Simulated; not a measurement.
# BAuI4: what a guessed cell relaxes into, part 2 of 3

Aim: relax a trial structure of BAuI4 and see where it ends.

DFT PBE, scalar-relativistic, plane waves, PAW.

### Step 3. Full relaxation

Contents of input.yaml:

```yaml
crystal:
  lattice:
    - [0.0, 4.62116733, 4.62116733]
    - [4.62116733, 0.0, 4.62116733]
    - [4.62116733, 4.62116733, 0.0]
  atoms:
    - { symbol: B, position: [0.75, 0.75, 0.75] }
    - { symbol: Au, position: [0.0, 0.0, 0.0] }
    - { symbol: I, position: [0.87650383, 0.37449872, 0.37449872] }
    - { symbol: I, position: [0.37449872, 0.37449872, 0.37449872] }
    - { symbol: I, position: [0.37449872, 0.87650383, 0.37449872] }
    - { symbol: I, position: [0.37449872, 0.37449872, 0.87650383] }
basis:
  ecutwfc: 420
kpoints:
  mp_grid: { grid: [8, 8, 8] }
hamiltonian:
  xc: pbe
scf:
  occupations: { method: gaussian, width: 0.1 }
output:
  forces: true
  stress: true
  eigenvalues: true
relax:
  adjacent_minimum: "off"
  f_tol: 0.01
  max_steps: 80
  cell: { stress_tol: 0.05 }
```

Command:

```console
dft run input.yaml --threads 1 --pin off --max-ram 2048MiB --backend cpu --events-out ev --progress --plain --runs-dir out
```

The program printed:

```text
Warning: RAYON_NUM_THREADS=1 ignored (pool sized by the plan → 1); use --threads N
Engine: dft, aarch64-unknown-linux-gnu
Pseudopotentials: kind: paw
Pseudopotential: B, paw, valence charge 3, recommended cutoff 420 eV (normal), B.paw
Pseudopotential: Au, paw, valence charge 19, recommended cutoff 420 eV (normal), Au.paw
Pseudopotential: I, paw, valence charge 17, recommended cutoff 420 eV (normal), I.paw
Functional definition: PBE
  parameter kappa = 0.804
  parameter beta = 0.06672455060314922
  exchange = pbe_x(kappa = kappa, mu = beta*pi^2/3)
  correlation = pbe_c(beta = beta)
Crystal: 6 atoms, lattice volume = 197.372 Å³
Basis set: ecut = 420 eV, 3839 PW (Γ), exchange–correlation on 90×90×90 points (8 copies of the dense FFT grid, shifted against one another)
Bands: 54, of which v1, the nominal top of the filled ones, is band 45 counted from 1 (44 counted from 0)
Symmetry: 24 space group operations
Space group: F-43m (ITA 216), of the structure as read, at distance tolerance 5.8e-5 Å
k-points: 29 of 512 (time reversal used)
Non-local potential: B, projectors of the file, l = 0: 2, l = 1: 2, l = 2: 1
Non-local potential: Au, projectors of the file, l = 0: 3, l = 1: 2, l = 2: 2, l = 3: 1
Non-local potential: I, projectors of the file, l = 0: 2, l = 1: 2, l = 2: 2, l = 3: 2
PAW form: soft (Blöchl's): semilocal exchange-correlation on the pseudo side does not see the compensation charge
PAW one-centre angular grid: B, 110 points (default); XC on 64 Gauss nodes
PAW one-centre angular grid: Au, 590 points (default); XC on 64 Gauss nodes
PAW one-centre angular grid: I, 590 points (default); XC on 64 Gauss nodes
Initial density: superposition of atomic densities (neutral atoms: chi_scale 0, normalization atom), corrected by the library's trained network
Initial wavefunctions: pseudopotential atomic-orbital guess
Functional: x = pbe(κ = 0.804, μ = 0.2195149727645171), c = pbe(β = 0.06672455060314922)
SCF iter   1: F=—  HF=-43347.679469 eV  |F-HF|=—  |Δ(HF+E_count)|=         —  Δρ=7.08e-3  dr2=3.97e-1  ethr=1.77e-3  ⟨swp⟩=11.1  Hψ=7319  notcnv=0
preconditioner: auto → Kerker (q_TF=auto, 2.394 Å⁻¹)  [metal: Δε(μ)=0.048 eV  Ē_g=7.389 eV  σ=0.100 eV  W_gap=0.26  n_scr=58 (ndim 8)  ℏωp=17.1 eV  f_vac=0.000  D(μ)=6.29/eV (n_scr^D=58)]
SCF iter   2: F=—  HF=-43347.627981 eV  |F-HF|=—  |Δ(HF+E_count)|=   5.15e-2  Δρ=2.37e-3  dr2=4.55e-2  ethr=4.41e-4  ⟨swp⟩=1.9  Hψ=1900  notcnv=0  defer=2
SCF iter   3: F=—  HF=-43347.622606 eV  |F-HF|=—  |Δ(HF+E_count)|=   5.38e-3  Δρ=1.11e-3  dr2=5.25e-3  ethr=5.06e-5  ⟨swp⟩=1.4  Hψ=1513  notcnv=0  defer=2
SCF iter   4: F=—  HF=-43347.622471 eV  |F-HF|=—  |Δ(HF+E_count)|=   1.35e-4  Δρ=3.82e-4  dr2=7.81e-4  ethr=5.84e-6  ⟨swp⟩=2.0  Hψ=2013  notcnv=0  defer=2
SCF iter   5: F=—  HF=-43347.622604 eV  |F-HF|=—  |Δ(HF+E_count)|=   1.33e-4  Δρ=1.42e-4  dr2=5.83e-5  ethr=8.68e-7  ⟨swp⟩=2.0  Hψ=1993  notcnv=0  defer=2
SCF iter   6: F=—  HF=-43347.622705 eV  |F-HF|=—  |Δ(HF+E_count)|=   1.01e-4  Δρ=4.74e-5  dr2=1.02e-5  ethr=6.48e-8  ⟨swp⟩=3.0  Hψ=3123  notcnv=0  defer=2
SCF iter   7: F=—  HF=-43347.622705 eV  |F-HF|=—  |Δ(HF+E_count)|=   2.00e-7  Δρ=1.56e-5  dr2=1.37e-6  ethr=1.13e-8  ⟨swp⟩=2.1  Hψ=2659  notcnv=0  defer=2
SCF iter   8: F=-43347.622705 eV  HF=-43347.622705 eV  |F-HF|=8.37e-10  |Δ(HF+E_count)|=   3.03e-7  Δρ=3.62e-6  dr2=6.12e-8  ethr=1.11e-10  ⟨swp⟩=11.7  Hψ=7474  notcnv=0
SCF 1 converged in 8 iterations: F = -43347.622705 eV  dr2 = 6.12e-8
relax step   1: F+E_penalty+E_count = -43347.62270513 eV  Δ(F+E_penalty+E_count) = +0.000e0 eV  max|allowed force component| = 2.048e-2 eV/Å  Δτ_max = 0.0000 Å  P = +2.237 GPa  Ω = 197.372 Å³  (8 SCF iters, dr2 threshold 1.00e-7 eV, accepted)
Crystal: 6 atoms, lattice volume = 212.253 Å³
Basis set: ecut = 420 eV, 4111 PW (Γ), exchange–correlation on 90×90×90 points (8 copies of the dense FFT grid, shifted against one another)
Initial density: handed on by an earlier stage of this run
Initial wavefunctions: those handed on with the density
iter 1 solved again at ethr=1.48e-4 eV; its pass at ethr=3.10e-3 eV (dr2=1.33e-1 eV) is discarded
SCF iter   1: F=—  HF=-43347.765720 eV  |F-HF|=—  |Δ(HF+E_count)|=         —  Δρ=3.62e-3  dr2=1.35e-1  ethr=1.48e-4  ⟨swp⟩=2.0  Hψ=7912  notcnv=0
preconditioner: auto → Kerker (q_TF=auto, 2.365 Å⁻¹)  [metal: Δε(μ)=0.027 eV  Ē_g=7.133 eV  σ=0.100 eV  W_gap=0.15  n_scr=58 (ndim 8)  ℏωp=16.5 eV  f_vac=0.007  D(μ)=5.98/eV (n_scr^D=50)]
SCF iter   2: F=—  HF=-43347.747789 eV  |F-HF|=—  |Δ(HF+E_count)|=   1.79e-2  Δρ=1.47e-3  dr2=2.55e-2  ethr=1.48e-4  ⟨swp⟩=1.0  Hψ=1566  notcnv=0
SCF iter   3: F=—  HF=-43347.744146 eV  |F-HF|=—  |Δ(HF+E_count)|=   3.64e-3  Δρ=7.88e-4  dr2=3.42e-3  ethr=2.83e-5  ⟨swp⟩=1.2  Hψ=1571  notcnv=0
SCF iter   4: F=—  HF=-43347.744061 eV  |F-HF|=—  |Δ(HF+E_count)|=   8.48e-5  Δρ=2.85e-4  dr2=6.03e-4  ethr=3.80e-6  ⟨swp⟩=2.0  Hψ=2004  notcnv=0
SCF iter   5: F=—  HF=-43347.744051 eV  |F-HF|=—  |Δ(HF+E_count)|=   1.01e-5  Δρ=1.13e-4  dr2=6.21e-5  ethr=6.70e-7  ⟨swp⟩=1.3  Hψ=1630  notcnv=0
SCF iter   6: F=—  HF=-43347.744146 eV  |F-HF|=—  |Δ(HF+E_count)|=   9.49e-5  Δρ=3.24e-5  dr2=3.74e-6  ethr=6.90e-8  ⟨swp⟩=2.0  Hψ=2079  notcnv=0
SCF iter   7: F=—  HF=-43347.744148 eV  |F-HF|=—  |Δ(HF+E_count)|=   2.44e-6  Δρ=1.29e-5  dr2=8.01e-7  ethr=6.67e-10  ⟨swp⟩=10.0  Hψ=6719  notcnv=0
SCF iter   8: F=-43347.744148 eV  HF=-43347.744148 eV  |F-HF|=1.74e-8  |Δ(HF+E_count)|=   2.46e-7  Δρ=4.18e-6  dr2=6.23e-8  ethr=6.67e-10  ⟨swp⟩=5.3  Hψ=5293  notcnv=0
SCF 2 converged in 8 iterations: F = -43347.744148 eV  dr2 = 6.23e-8
relax step   2: F+E_penalty+E_count = -43347.74414820 eV  Δ(F+E_penalty+E_count) = -1.214e-1 eV  max|allowed force component| = 1.626e-2 eV/Å  Δτ_max = 0.0076 Å  P = +0.536 GPa  Ω = 212.253 Å³  energy of the carried Pulay correction = -1.990e-3 eV  (8 SCF iters, dr2 threshold 6.00e-7 eV, accepted)
Crystal: 6 atoms, lattice volume = 217.506 Å³
Basis set: ecut = 420 eV, 4279 PW (Γ), exchange–correlation on 90×90×90 points (8 copies of the dense FFT grid, shifted against one another)
iter 1 solved again at ethr=1.61e-5 eV; its pass at ethr=3.10e-3 eV (dr2=1.45e-2 eV) is discarded
SCF iter   1: F=—  HF=-43347.754707 eV  |F-HF|=—  |Δ(HF+E_count)|=         —  Δρ=1.18e-3  dr2=1.46e-2  ethr=1.61e-5  ⟨swp⟩=1.1  Hψ=8819  notcnv=0
preconditioner: auto → LDOS  [metal: Δε(μ)=0.025 eV  Ē_g=7.030 eV  σ=0.100 eV  W_gap=0.14  n_scr=58 (ndim 8)  ℏωp=16.3 eV  f_vac=0.020  D(μ)=6.36/eV (n_scr^D=58)  β→1.0]
SCF iter   2: F=—  HF=-43347.752644 eV  |F-HF|=—  |Δ(HF+E_count)|=   2.06e-3  Δρ=3.83e-4  dr2=1.32e-3  ethr=1.61e-5  ⟨swp⟩=1.0  Hψ=1566  notcnv=0
SCF iter   3: F=—  HF=-43347.752526 eV  |F-HF|=—  |Δ(HF+E_count)|=   1.18e-4  Δρ=2.83e-4  dr2=1.53e-4  ethr=1.47e-6  ⟨swp⟩=2.0  Hψ=1815  notcnv=0
SCF iter   4: F=—  HF=-43347.752572 eV  |F-HF|=—  |Δ(HF+E_count)|=   4.61e-5  Δρ=1.37e-4  dr2=7.95e-5  ethr=1.70e-7  ⟨swp⟩=2.0  Hψ=2849  notcnv=0
SCF iter   5: F=—  HF=-43347.752561 eV  |F-HF|=—  |Δ(HF+E_count)|=   1.13e-5  Δρ=5.44e-5  dr2=1.29e-5  ethr=8.83e-8  ⟨swp⟩=2.0  Hψ=1722  notcnv=0
SCF iter   6: F=-43347.752559 eV  HF=-43347.752559 eV  |F-HF|=2.84e-7  |Δ(HF+E_count)|=   1.97e-6  Δρ=8.73e-6  dr2=3.52e-7  ethr=6.67e-10  ⟨swp⟩=6.6  Hψ=6890  notcnv=0
SCF 3 converged in 6 iterations: F = -43347.752559 eV  dr2 = 3.52e-7
relax step   3: F+E_penalty+E_count = -43347.75255851 eV  Δ(F+E_penalty+E_count) = -8.410e-3 eV  max|allowed force component| = 3.906e-2 eV/Å  Δτ_max = 0.0070 Å  P = +0.068 GPa  Ω = 217.506 Å³  energy of the carried Pulay correction = -2.658e-3 eV  (6 SCF iters, dr2 threshold 6.00e-7 eV, accepted)
Crystal: 6 atoms, lattice volume = 218.818 Å³
iter 1 solved again at ethr=1.37e-6 eV; its pass at ethr=3.10e-3 eV (dr2=1.23e-3 eV) is discarded
SCF iter   1: F=—  HF=-43347.753354 eV  |F-HF|=—  |Δ(HF+E_count)|=         —  Δρ=4.06e-4  dr2=1.12e-3  ethr=1.37e-6  ⟨swp⟩=2.6  Hψ=7551  notcnv=0
preconditioner: auto → LDOS  [metal: Δε(μ)=0.026 eV  Ē_g=7.004 eV  σ=0.100 eV  W_gap=0.14  n_scr=58 (ndim 8)  ℏωp=16.3 eV  f_vac=0.023  D(μ)=6.47/eV (n_scr^D=58)  β→1.0]
SCF iter   2: F=—  HF=-43347.753188 eV  |F-HF|=—  |Δ(HF+E_count)|=   1.65e-4  Δρ=1.49e-4  dr2=1.07e-4  ethr=1.24e-6  ⟨swp⟩=1.0  Hψ=1566  notcnv=0
SCF iter   3: F=—  HF=-43347.753188 eV  |F-HF|=—  |Δ(HF+E_count)|=   5.19e-7  Δρ=1.31e-4  dr2=3.98e-5  ethr=1.19e-7  ⟨swp⟩=2.0  Hψ=2758  notcnv=0
SCF iter   4: F=—  HF=-43347.753238 eV  |F-HF|=—  |Δ(HF+E_count)|=   5.02e-5  Δρ=2.55e-5  dr2=2.96e-6  ethr=4.42e-8  ⟨swp⟩=2.0  Hψ=2758  notcnv=0
SCF iter   5: F=—  HF=-43347.753238 eV  |F-HF|=—  |Δ(HF+E_count)|=   3.63e-7  Δρ=6.81e-6  dr2=1.49e-7  ethr=3.29e-9  ⟨swp⟩=2.6  Hψ=2509  notcnv=0
SCF iter   6: F=—  HF=-43347.753238 eV  |F-HF|=—  |Δ(HF+E_count)|=   2.55e-8  Δρ=5.36e-6  dr2=1.02e-7  ethr=1.06e-10  ⟨swp⟩=8.1  Hψ=6440  notcnv=0
SCF iter   7: F=-43347.753238 eV  HF=-43347.753238 eV  |F-HF|=1.24e-10  |Δ(HF+E_count)|=   2.04e-8  Δρ=7.10e-7  dr2=1.60e-9  ethr=1.06e-10  ⟨swp⟩=5.0  Hψ=4991  notcnv=0
SCF 4 converged in 7 iterations: F = -43347.753238 eV  dr2 = 1.60e-9
relax step   4: F+E_penalty+E_count = -43347.75323774 eV  Δ(F+E_penalty+E_count) = -6.792e-4 eV  max|allowed force component| = 1.730e-2 eV/Å  Δτ_max = 0.0088 Å  P = -0.024 GPa  Ω = 218.818 Å³  energy of the carried Pulay correction = -2.822e-3 eV  (7 SCF iters, dr2 threshold 9.53e-8 eV, accepted)
Crystal: 6 atoms, lattice volume = 218.461 Å³
iter 1 solved again at ethr=1.03e-7 eV; its pass at ethr=3.10e-3 eV (dr2=9.29e-5 eV) is discarded
SCF iter   1: F=—  HF=-43347.753415 eV  |F-HF|=—  |Δ(HF+E_count)|=         —  Δρ=1.15e-4  dr2=8.16e-5  ethr=1.03e-7  ⟨swp⟩=2.8  Hψ=7441  notcnv=0
preconditioner: auto → LDOS  [metal: Δε(μ)=0.007 eV  Ē_g=7.002 eV  σ=0.100 eV  W_gap=0.04  n_scr=58 (ndim 8)  ℏωp=16.3 eV  f_vac=0.023  D(μ)=6.56/eV (n_scr^D=58)  β→1.0]
SCF iter   2: F=—  HF=-43347.753415 eV  |F-HF|=—  |Δ(HF+E_count)|=   1.88e-7  Δρ=4.38e-5  dr2=8.48e-6  ethr=9.06e-8  ⟨swp⟩=1.1  Hψ=1570  notcnv=0
SCF iter   3: F=—  HF=-43347.753481 eV  |F-HF|=—  |Δ(HF+E_count)|=   6.55e-5  Δρ=3.91e-5  dr2=3.45e-6  ethr=9.42e-9  ⟨swp⟩=2.0  Hψ=2757  notcnv=0
SCF iter   4: F=—  HF=-43347.753479 eV  |F-HF|=—  |Δ(HF+E_count)|=   1.05e-6  Δρ=7.46e-6  dr2=2.64e-7  ethr=3.83e-9  ⟨swp⟩=2.0  Hψ=2757  notcnv=0
SCF iter   5: F=-43347.753479 eV  HF=-43347.753479 eV  |F-HF|=6.55e-9  |Δ(HF+E_count)|=   3.33e-8  Δρ=2.11e-6  dr2=1.34e-8  ethr=2.08e-11  ⟨swp⟩=6.3  Hψ=7320  notcnv=0
SCF 5 converged in 5 iterations: F = -43347.753479 eV  dr2 = 1.34e-8
relax step   5: F+E_penalty+E_count = -43347.75347944 eV  Δ(F+E_penalty+E_count) = -2.417e-4 eV  max|allowed force component| = 2.005e-4 eV/Å  Δτ_max = 0.0027 Å  P = -0.001 GPa  Ω = 218.461 Å³  energy of the carried Pulay correction = -2.778e-3 eV  (5 SCF iters, dr2 threshold 1.87e-8 eV, accepted)
Basis set: ecut = 420 eV, 4279 PW (Γ), exchange–correlation on 96×96×96 points (8 copies of the dense FFT grid, shifted against one another)
Initial wavefunctions: pseudopotential atomic-orbital guess (no wavefunctions were taken with the density)
iter 1 solved again at ethr=6.58e-7 eV; its pass at ethr=3.10e-3 eV (dr2=5.92e-4 eV) is discarded
SCF iter   1: F=—  HF=-43347.689003 eV  |F-HF|=—  |Δ(HF+E_count)|=         —  Δρ=1.21e-3  dr2=2.61e-4  ethr=6.58e-7  ⟨swp⟩=3.4  Hψ=10907  notcnv=0
preconditioner: auto → LDOS  [metal: Δε(μ)=0.022 eV  Ē_g=7.009 eV  σ=0.100 eV  W_gap=0.12  n_scr=58 (ndim 8)  ℏωp=16.3 eV  f_vac=0.023  D(μ)=6.52/eV (n_scr^D=58)  β→1.0]
SCF iter   2: F=—  HF=-43347.755954 eV  |F-HF|=—  |Δ(HF+E_count)|=   6.70e-2  Δρ=1.84e-4  dr2=2.05e-4  ethr=2.89e-7  ⟨swp⟩=2.4  Hψ=2248  notcnv=0
SCF iter   3: F=—  HF=-43347.755726 eV  |F-HF|=—  |Δ(HF+E_count)|=   2.28e-4  Δρ=1.02e-4  dr2=3.71e-5  ethr=2.28e-7  ⟨swp⟩=2.0  Hψ=1811  notcnv=0
SCF iter   4: F=—  HF=-43347.755830 eV  |F-HF|=—  |Δ(HF+E_count)|=   1.04e-4  Δρ=6.94e-5  dr2=1.60e-5  ethr=4.13e-8  ⟨swp⟩=2.0  Hψ=2838  notcnv=0
SCF iter   5: F=—  HF=-43347.755927 eV  |F-HF|=—  |Δ(HF+E_count)|=   9.75e-5  Δρ=1.23e-5  dr2=6.47e-7  ethr=1.77e-8  ⟨swp⟩=2.0  Hψ=2063  notcnv=0
SCF iter   6: F=—  HF=-43347.755864 eV  |F-HF|=—  |Δ(HF+E_count)|=   6.33e-5  Δρ=1.86e-6  dr2=1.04e-8  ethr=7.19e-10  ⟨swp⟩=2.0  Hψ=1895  notcnv=0
SCF iter   7: F=—  HF=-43347.755864 eV  |F-HF|=—  |Δ(HF+E_count)|=   1.91e-9  Δρ=8.16e-7  dr2=2.72e-9  ethr=1.15e-11  ⟨swp⟩=2.0  Hψ=2763  notcnv=0
SCF iter   8: F=—  HF=-43347.755864 eV  |F-HF|=—  |Δ(HF+E_count)|=  8.73e-11  Δρ=1.59e-7  dr2=1.19e-10  ethr=3.02e-12  ⟨swp⟩=3.0  Hψ=3102  notcnv=0
SCF iter   9: F=-43347.755864 eV  HF=-43347.755864 eV  |F-HF|=2.18e-11  |Δ(HF+E_count)|=  5.82e-11  Δρ=5.77e-8  dr2=2.98e-11  ethr=1.00e-12  ⟨swp⟩=7.5  Hψ=6189  notcnv=0
SCF 6 converged in 9 iterations: F = -43347.755864 eV  dr2 = 2.98e-11
relax step   6: F+E_penalty+E_count = -43347.75586403 eV  Δ(F+E_penalty+E_count) = -2.385e-3 eV  max|allowed force component| = 1.828e-4 eV/Å  Δτ_max = 0.0000 Å  P = -0.006 GPa  Ω = 218.461 Å³  stress off target by 5.83e-3 GPa  SCF on the basis re-selected at this cell (its energy is not comparable with the rows above)  (9 SCF iters)
basis re-selected at this cell: Δ(F+E_penalty+E_count) = -2.385e-3 eV, ΔP = -0.005 GPa vs the last step (what re-selecting the basis moved, of the pressure what is left beyond the Pulay correction that the steps carried, after the strain that the cell walked since its last selection, with what the two solves' SCF thresholds leave and, on support functions, any second-order correction that the steps lacked; it is no measure of the basis error at this ecutwfc). The dense FFT grid was sized anew with the basis: this SCF ran on 48×48×48 points, the steps before it on 45×45×45, so part of this shift can come from that change (see relax.cell in the input reference). This SCF's stress stands 5.83e-3 GPa from its target on what of the cell is left free (relax.cell.stress_tol is 5.00e-2 GPa) and its largest allowed force component is 1.83e-4 eV/Å (relax.f_tol is 1.00e-2 eV/Å): within both
SCF converged after 9 iterations
Free energy (F): -43347.755864 eV
Harris-Foulkes:  -43347.755864 eV  (|F-HF|=2.18e-11)
Internal energy: -43347.723168 eV  (E = F + TS)
E sigma→0 (E₀):  -43347.739516 eV
Entropy (-TS):   -0.032696 eV (-5.449 meV/atom)
Fermi energy:    5.797282 eV
--- Per-component energies (eV) ---
  E_band       = -2003.014463
  E_kinetic    = 1387.391965
  E_local      = -11558.217272  (includes V_loc(G=0)·N_el)
  E_nonlocal   = -275.289177
  E_hartree    = 5636.809707
  E_xc         = -761.771186
  E_vxc        = -812.904088  (∫ρ·V_xc dr)
  E_paw        = -29042.721151  (= ΣΔE_a)
  E_vpaw       = -2017.616247  (= ΣTr[D̂ρ^β])
  E_aug_tail   = 0.001383  (compensation charges beyond the density's cutoff)
  E_ewald      = -8733.927436
  E_smearing   = -0.032696  (= −TS)
  E_closure    = -0.000000  (closes the sum)
  Σ components = -43347.755864   (vs F -43347.755864, Δ=0.00e0)
--- Forces (eV/Å), atoms counted from 1 ---
  atom   1  B     -0.00000000     0.00000000    -0.00000000
  atom   2  Au    -0.00000000     0.00000000    -0.00000000
  atom   3  I      0.00018285    -0.00018285    -0.00018285
  atom   4  I      0.00018285     0.00018285     0.00018285
  atom   5  I     -0.00018285     0.00018285    -0.00018285
  atom   6  I     -0.00018285    -0.00018285     0.00018285
  max |Σ_I F_I| component: 6.35e-17 eV/Å
--- Stress (GPa, compression-positive) ---
       -0.005830       0.000000       0.000000
        0.000000      -0.005830      -0.000000
        0.000000      -0.000000      -0.005830
  P = ⅓ Tr σ = -0.0058 GPa (-0.058 kbar)
--- Band table (eV; the first three rows and the last of 29) ---
  k-point 0: bands = ["-97.3349", "-48.8299", "-48.8299", "-48.8299", "-39.5222", "-39.5106", "-39.5106", "-39.5106", "-39.4703", "-39.4703", "-39.4681", "-39.4681", "-39.4681", "-39.4562", "-39.4562", "-39.4562", "-39.3246", "-39.3246", "-39.3246", "-39.3237", "-39.3237", "-39.3212", "-39.3212", "-39.3212", "-8.0886", "-6.2336", "-6.2336", "-6.2336", "-0.3402", "0.2336", "1.6889", "1.6889", "1.6889", "2.6060", "2.6060", "4.0981", "4.0981", "4.0981", "4.2885", "4.2885", "5.1476", "5.7805", "5.7805", "5.7805", "5.9391", "5.9391", "5.9391", "6.5756", "6.5756", "6.5756", "10.4138", "10.4138", "10.4138", "11.3674"]
  k-point 1: bands = ["-97.3349", "-48.8299", "-48.8299", "-48.8299", "-39.5219", "-39.5108", "-39.5105", "-39.5105", "-39.4701", "-39.4701", "-39.4681", "-39.4678", "-39.4678", "-39.4566", "-39.4566", "-39.4562", "-39.3246", "-39.3246", "-39.3246", "-39.3237", "-39.3237", "-39.3213", "-39.3213", "-39.3212", "-8.0504", "-6.3157", "-6.2366", "-6.2366", "-0.2131", "0.2108", "1.7505", "1.7505", "1.7672", "2.6323", "2.6323", "4.0761", "4.0823", "4.0823", "4.2675", "4.2675", "5.0936", "5.6016", "5.6016", "5.7832", "5.8289", "5.9753", "5.9753", "6.4934", "6.5614", "6.5614", "10.2083", "10.4738", "10.4738", "11.6586"]
  k-point 2: bands = ["-97.3349", "-48.8299", "-48.8299", "-48.8299", "-39.5210", "-39.5116", "-39.5104", "-39.5104", "-39.4697", "-39.4697", "-39.4683", "-39.4670", "-39.4670", "-39.4579", "-39.4579", "-39.4562", "-39.3246", "-39.3244", "-39.3244", "-39.3236", "-39.3236", "-39.3216", "-39.3216", "-39.3212", "-7.9437", "-6.5227", "-6.2438", "-6.2438", "0.0087", "0.2612", "1.8964", "1.8964", "1.9867", "2.7426", "2.7426", "4.0251", "4.0251", "4.0474", "4.2334", "4.2334", "4.8786", "5.1066", "5.1066", "5.3143", "5.7897", "6.0741", "6.0741", "6.5725", "6.5725", "6.6068", "9.9851", "10.6654", "10.6654", "12.0330"]
  k-point 28: bands = ["-97.3349", "-48.8299", "-48.8299", "-48.8299", "-39.5168", "-39.5156", "-39.5101", "-39.5101", "-39.4693", "-39.4692", "-39.4662", "-39.4660", "-39.4631", "-39.4619", "-39.4594", "-39.4593", "-39.3244", "-39.3243", "-39.3236", "-39.3234", "-39.3229", "-39.3226", "-39.3219", "-39.3219", "-7.3745", "-7.2738", "-6.2785", "-6.2781", "-0.0013", "1.6147", "1.6774", "2.0919", "2.8809", "3.2774", "3.2915", "3.4231", "3.4701", "3.9638", "4.0858", "4.1356", "4.1875", "4.1908", "4.8878", "4.9693", "5.5711", "5.6147", "6.0443", "6.2815", "6.4396", "6.5117", "10.3576", "11.3079", "11.3704", "12.8501"]
--- Relaxed structure (5 steps of the walk, 5 accepted, 1 SCFs on fresh bases) ---
  F+E_penalty+E_count = -43347.75586403 eV   max|allowed force component| = 1.828e-4 eV/Å   (the final SCF, on the basis selected at the relaxed cell)
  cell:  # Å, volume = 218.4612 Å³
    - [-1.050857084505371e-32, 4.7802221415784505, 4.7802221415784505]
    - [4.7802221415784505, -1.2228575892552693e-32, 4.7802221415784505]
    - [4.7802221415784505, 4.7802221415784505, -1.1782730839674327e-32]
  atoms:
    - { symbol: B, position: [0.7500000000000001, 0.7500000000000001, 0.7500000000000001] }
    - { symbol: Au, position: [2.5454341944588102e-17, 2.5469983045563415e-17, 2.5469983045563412e-17] }
    - { symbol: I, position: [0.8777582425593196, 0.37408058581356024, 0.3740805858135603] }
    - { symbol: I, position: [0.37408058581356024, 0.37408058581356024, 0.37408058581356024] }
    - { symbol: I, position: [0.37408058581356024, 0.8777582425593196, 0.3740805858135603] }
    - { symbol: I, position: [0.37408058581356024, 0.37408058581356024, 0.8777582425593196] }
```

Wall time 2.7 min (1 thread of Arm Neoverse V2, shared host); peak memory 0.58 GiB.

The steps of the relaxation:

```csv
step,E - E(step 1) (eV/cell),largest force component (eV/Å),pressure (GPa),volume (Å³)
1,0.0000,0.0205,2.24,197.37
2,-0.1214,0.0163,0.54,212.25
3,-0.1299,0.0391,0.07,217.51
4,-0.1305,0.0173,-0.02,218.82
5,-0.1308,0.0002,0.00,218.46
6,-0.1332,0.0002,-0.01,218.46
```

Step 1 is the start. Step 6 repeats the geometry before it on a plane-wave basis chosen anew for that cell, so its energy need not be comparable with the rows above.

Lengths and angles in the start's conventional setting:

|  | before | after | change |
| --- | --- | --- | --- |
| a (Å) | 9.242 | 9.560 | +3.4 % |
| b (Å) | 9.242 | 9.560 | +3.4 % |
| c (Å) | 9.242 | 9.560 | +3.4 % |
| volume (Å³/atom) | 32.90 | 36.41 | +10.7 % |
| shortest distance (Å) | 3.255 | 3.355 | +3.1 % |
| space group (0.01 Å) | F-43m | F-43m | same |

The run keeps the 24 symmetry operations of the start, so it could not have lowered the symmetry.

(Continued in part 3 of 3.)
